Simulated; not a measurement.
**WSi (quintet): correlated methods under varied settings**

What do other methods and options give for WSi (quintet) at this geometry, and how long do they take?

Method: the settings change from run to run; program: unnamed code, Gaussian basis.

17 further runs of the same task are left out: 3 for a known fault of the program, 7 that didn't finish, 7 set aside as unsound or not needed.

## 1. The geometry

The geometry is a PBE0/def2-TZVP stationary point (not a proven minimum). No spin-orbit coupling is included. Elements past krypton take def2 core potentials.

2 atoms, charge 0, spin multiplicity 5.

Atoms are counted from 1 here; the program's logs count them from 0.

Bond lengths: W1–Si2 2.328 Å.

As a file:

```xyz
2

W     0.0000    0.0000    0.0000
Si    0.0000    0.0000    2.3280
```

## 2. MP2 on ROHF/def2-SVP

Input file in.yaml:

```yaml
crystal:
  periodic: [false, false, false]
  atoms:
    - {symbol: W, position_ang: [0.000000, 0.000000, 0.000000]}
    - {symbol: Si, position_ang: [0.000000, 0.000000, 2.328000]}
basis:
  gaussian: {orbitals: def2-SVP}
magnetization: {spin_polarized: false, initial_magnetization: 4}
correlation: {method: mp2, electrons: outside_noble_gas}
output: {forces: true}
```

On the command line:

```sh
> dft run in.yaml --threads 1 --pin off --events-out ev --progress --plain --max-ram 2393MiB
```

Output, cut to the lines that bear on the results:

```text
Functional definition: HF
  name "HF"
  cite "Fock, Z. Phys. 61, 126 (1930) doi:10.1007/BF01340294"
  parent pbe
[...]
483 factors; integrals over basis functions are off by at most 1.0e-3 eV
[...]
mean field -9661.92451435 eV, -355.0691768147 hartree, gradient 1.9e-6 eV, S^2 6.000000; 17 other end points of the search recorded, 0 dependent functions left out
[...]
unrestricted determinant -9663.35524121 eV, -355.1217550569 hartree, S^2 7.4512
9 core orbitals not correlated: weight in the atoms' cores, before any rotation towards them, 0.999 or more for the frozen orbitals, at most 0.001 for the correlated occupied ones
reference -9661.92451435 eV, -355.0691768147 hartree; 7, 3 occupied and 34, 38 virtual orbitals, 483 factors
second order -5.51038957 eV of doubles, -0.06547836 eV of singles
[...]
Total energy: -9667.50038228 eV, -355.2740861818 hartree
Atom 0 at     0.000000     0.000000     0.000000 Å, force     0.000000    -0.000000     1.597670 eV/Å
Atom 1 at     0.000000     0.000000     2.328000 Å, force    -0.000000     0.000000    -1.597670 eV/Å
Dipole moment:    -0.000000    -0.000000    -0.277270 e Å
```

Run time: 18 s. Hardware: 1 thread of Intel Xeon at 2.50GHz, shared host.

## 3. CISD/def2-SVP

Changes to in.yaml since step 2:

```diff
@@ -8,3 +8,3 @@
 magnetization: {spin_polarized: false, initial_magnetization: 4}
-correlation: {method: mp2, electrons: outside_noble_gas}
-output: {forces: true}
+correlation: {active_space: {ras: {orbitals: [3, 4, 34], electrons: 10, max_holes: 2, max_particles: 2}, fixed_orbitals: true}}
+scf: {lower_state_search: full}
```

Launched as before.

Output, cut to the lines that bear on the results:

```text
Functional definition: HF
  name "HF"
  cite "Fock, Z. Phys. 61, 126 (1930) doi:10.1007/BF01340294"
  parent pbe
[...]
483 factors; integrals over basis functions are off by at most 1.0e-3 eV
[...]
mean field -9661.92451435 eV, -355.0691768147 hartree, gradient 1.9e-6 eV, S^2 6.000000; 31 other end points of the search recorded, 0 dependent functions left out
reference -9661.92451435 eV, -355.0691768147 hartree; 16, 12 occupied and 34, 38 virtual orbitals, 483 factors
state -9667.36372087 eV, -355.2690639674 hartree
Total energy: -9667.36372087 eV, -355.2690639674 hartree
```

Run time: 77 s. Hardware: 1 thread of Intel Xeon at 2.50GHz, shared host.

From the report: 70,862 determinants.

## 4. CCSD(T) on ROHF/def2-SVP

Input file in.yaml:

```yaml
crystal:
  periodic: [false, false, false]
  atoms:
    - {symbol: W, position_ang: [0.000000, 0.000000, 0.000000]}
    - {symbol: Si, position_ang: [0.000000, 0.000000, 2.328000]}
basis:
  gaussian: {orbitals: def2-SVP}
magnetization: {spin_polarized: false, initial_magnetization: 4}
hamiltonian: {pseudopotentials: {relativity: scalar}}
correlation: {method: ccsd_t, electrons: outside_noble_gas}
output: {forces: true}
```

Launched as before.

Output, cut to the lines that bear on the results:

```text
Functional definition: HF
  name "HF"
  cite "Fock, Z. Phys. 61, 126 (1930) doi:10.1007/BF01340294"
  parent pbe
[...]
483 factors; integrals over basis functions are off by at most 1.0e-3 eV
[...]
mean field -9676.76573088 eV, -355.6145814623 hartree, gradient 1.6e-6 eV, S^2 6.000000; 27 other end points of the search recorded, 0 dependent functions left out
[...]
determinant -9676.76573088 eV, -355.6145814623 hartree, with singles and doubles -9682.97304526 eV, -355.8426960584 hartree
determinant -9675.94520638 eV, -355.5844277432 hartree, with singles and doubles -9681.87628344 eV, -355.8023908049 hartree
determinant -9675.94487588 eV, -355.5844155975 hartree, with singles and doubles -9681.87886693 eV, -355.8024857464 hartree
determinant -9675.58304319 eV, -355.5711184914 hartree, with singles and doubles -9681.28726057 eV, -355.7807446139 hartree
[...]
determinant -9674.39945238 eV, -355.5276223315 hartree, with singles and doubles -9679.75513306 eV, -355.7244399661 hartree
unrestricted determinant -9678.19684269 eV, -355.6671738513 hartree, S^2 7.4497
9 core orbitals not correlated: weight in the atoms' cores, before any rotation towards them, 0.999 or more for the frozen orbitals, at most 0.001 for the correlated occupied ones
reference -9676.76573088 eV, -355.6145814623 hartree; 7, 3 occupied and 34, 38 virtual orbitals, 483 factors
second order -5.51306913 eV of doubles, -0.06549251 eV of singles
cycle   1  -6.20944227 eV  change   -2.1e-3 eV  update   5.5e-3
[...]
cycle  17  -6.21662782 eV  change    4.4e-7 eV  update   3.5e-7
perturbative correction -0.36989385 eV, -0.0135933482 hartree
[...]
Total energy: -9683.35225254 eV, -355.8566316689 hartree
Relativity: scalar
Atom 0 at     0.000000     0.000000     0.000000 Å, force     0.000000     0.000000    -0.411386 eV/Å
Atom 1 at     0.000000     0.000000     2.328000 Å, force    -0.000000    -0.000000     0.411386 eV/Å
Dipole moment:     0.000000    -0.000000    -0.462776 e Å
```

Run time: 83 s. Hardware: 1 thread of Intel Xeon at 2.50GHz, shared host.

From the report: correlation -6.5865 eV; T1 0.093; largest double amplitude 0.09.

## 5. CCSD(T)/def2-SVP

Input file in.yaml:

```yaml
crystal:
  periodic: [false, false, false]
  atoms:
    - {symbol: W, position_ang: [0.000000, 0.000000, 0.000000]}
    - {symbol: Si, position_ang: [0.000000, 0.000000, 2.328000]}
basis:
  gaussian: {orbitals: def2-SVP, point_charges: [{charge: 0.50, position_ang: [2.747, -0.305, -0.303]}]}
magnetization: {spin_polarized: false, initial_magnetization: 4}
hamiltonian: {xc: {name: PBE0}}
correlation: {method: ccsd_t, electrons: valence}
output: {forces: true}
```

Launched as before.

Output, cut to the lines that bear on the results:

```text
Functional definition: PBE0
  name "PBE0"
  cite "Adamo & Barone, J. Chem. Phys. 110, 6158 (1999) doi:10.1063/1.478522"
  cite "Perdew, Burke & Ernzerhof, Phys. Rev. Lett. 77, 3865 (1996) doi:10.1103/PhysRevLett.77.3865"
  parent pbe
[...]
483 factors; integrals over basis functions are off by at most 1.0e-3 eV
[...]
mean field -9692.13242096 eV, -356.1792969071 hartree, gradient 5.9e-6 eV, S^2 6.000000; 8 other end points of the search recorded, 0 dependent functions left out
[...]
unrestricted determinant -9663.53657266 eV, -355.1284188648 hartree, S^2 7.3835
5 core orbitals not correlated: weight in the atoms' cores, before any rotation towards them, 1.000 or more for the frozen orbitals, at most 0.000 for the correlated occupied ones
reference -9661.80820343 eV, -355.0649024671 hartree; 11, 7 occupied and 34, 38 virtual orbitals, 483 factors
second order -10.27684586 eV of doubles, -0.31843517 eV of singles
cycle   1  -9.01765429 eV  change     1.6e0 eV  update   1.9e-1
[...]
cycle  29  -9.81971816 eV  change   -2.8e-8 eV  update   8.4e-8
perturbative correction -0.55824681 eV, -0.0205151918 hartree
[...]
Total energy: -9672.18616839 eV, -355.4462856452 hartree
Atom 0 at     0.000000     0.000000     0.000000 Å, force    -0.012737     0.001414    -0.522504 eV/Å
Atom 1 at     0.000000     0.000000     2.328000 Å, force     0.194725    -0.021620     0.337407 eV/Å
Dipole moment:    -0.618131     0.068631    -0.127477 e Å
```

Run time: 56 s. Hardware: 1 thread of Intel Xeon at 2.50GHz, shared host.

From the report: correlation -10.3780 eV; T1 0.040; largest double amplitude 0.07. The orbitals are Kohn-Sham ones, so correlation energy and T1 don't compare with those on Hartree-Fock orbitals.

## 6. CISD/def2-SVP

Input file in.yaml:

```yaml
crystal:
  periodic: [false, false, false]
  atoms:
    - {symbol: W, position_ang: [0.000000, 0.000000, 0.000000]}
    - {symbol: Si, position_ang: [0.000000, 0.000000, 2.328000]}
basis:
  gaussian: {orbitals: def2-SVP, fitting: {mean_field: def2-universal-jkfit}}
magnetization: {spin_polarized: false, initial_magnetization: 4}
correlation: {active_space: {ras: {orbitals: [3, 4, 34], electrons: 10, max_holes: 2, max_particles: 2}, fixed_orbitals: true}}
scf: {lower_state_search: full}
output: {forces: true}
```

Launched as before.

Output, cut to the lines that bear on the results:

```text
Functional definition: HF
  name "HF"
  cite "Fock, Z. Phys. 61, 126 (1930) doi:10.1007/BF01340294"
  parent pbe
[...]
355 factors; integrals over basis functions are off by at most 5.8e-3 eV
[...]
mean field -9661.92431929 eV, -355.0691696463 hartree, gradient 3.2e-6 eV, S^2 6.000000; 32 other end points of the search recorded, 0 dependent functions left out
reference -9661.92431929 eV, -355.0691696463 hartree; 16, 12 occupied and 34, 38 virtual orbitals, 355 factors
state -9667.36351939 eV, -355.2690565632 hartree
[...]
Total energy: -9667.36351939 eV, -355.2690565632 hartree
Atom 0 at     0.000000     0.000000     0.000000 Å, force     0.000000    -0.000000     0.493208 eV/Å
Atom 1 at     0.000000     0.000000     2.328000 Å, force    -0.000000     0.000000    -0.493208 eV/Å
Dipole moment:    -0.000000     0.000000    -0.541457 e Å
```

Run time: 89 s. Hardware: 1 thread of Intel Xeon at 2.50GHz, shared host.

From the report: 70,862 determinants.

## 7. All runs side by side

| level | correlated | functions | energy (eV) | time |
| --- | --- | --- | --- | --- |
| MP2 on ROHF/def2-SVP | outside noble gas | 50 | -9667.5004 | 18 s |
| CISD/def2-SVP | outside noble gas | 50 | -9667.3637 | 77 s |
| CCSD(T) on ROHF/def2-SVP (relativity set) | outside noble gas | 50 | -9683.3523 | 83 s |
| CCSD(T)/def2-SVP (beside a point charge, on PBE0 orbitals) | valence | 50 | -9672.1862 | 56 s |
| CISD/def2-SVP | outside noble gas | 50 | -9667.3635 | 89 s |

## 8. Summary of results

```
quantity                       value
    runs                           5
quickest  MP2 on ROHF/def2-SVP, 18 s
 slowest         CISD/def2-SVP, 89 s
```

Total energies in different bases, with other cores or another treatment of relativity can't be set against each other. CISD/def2-SVP took 5 times as long as MP2 on ROHF/def2-SVP; the jobs differ in more than the method.
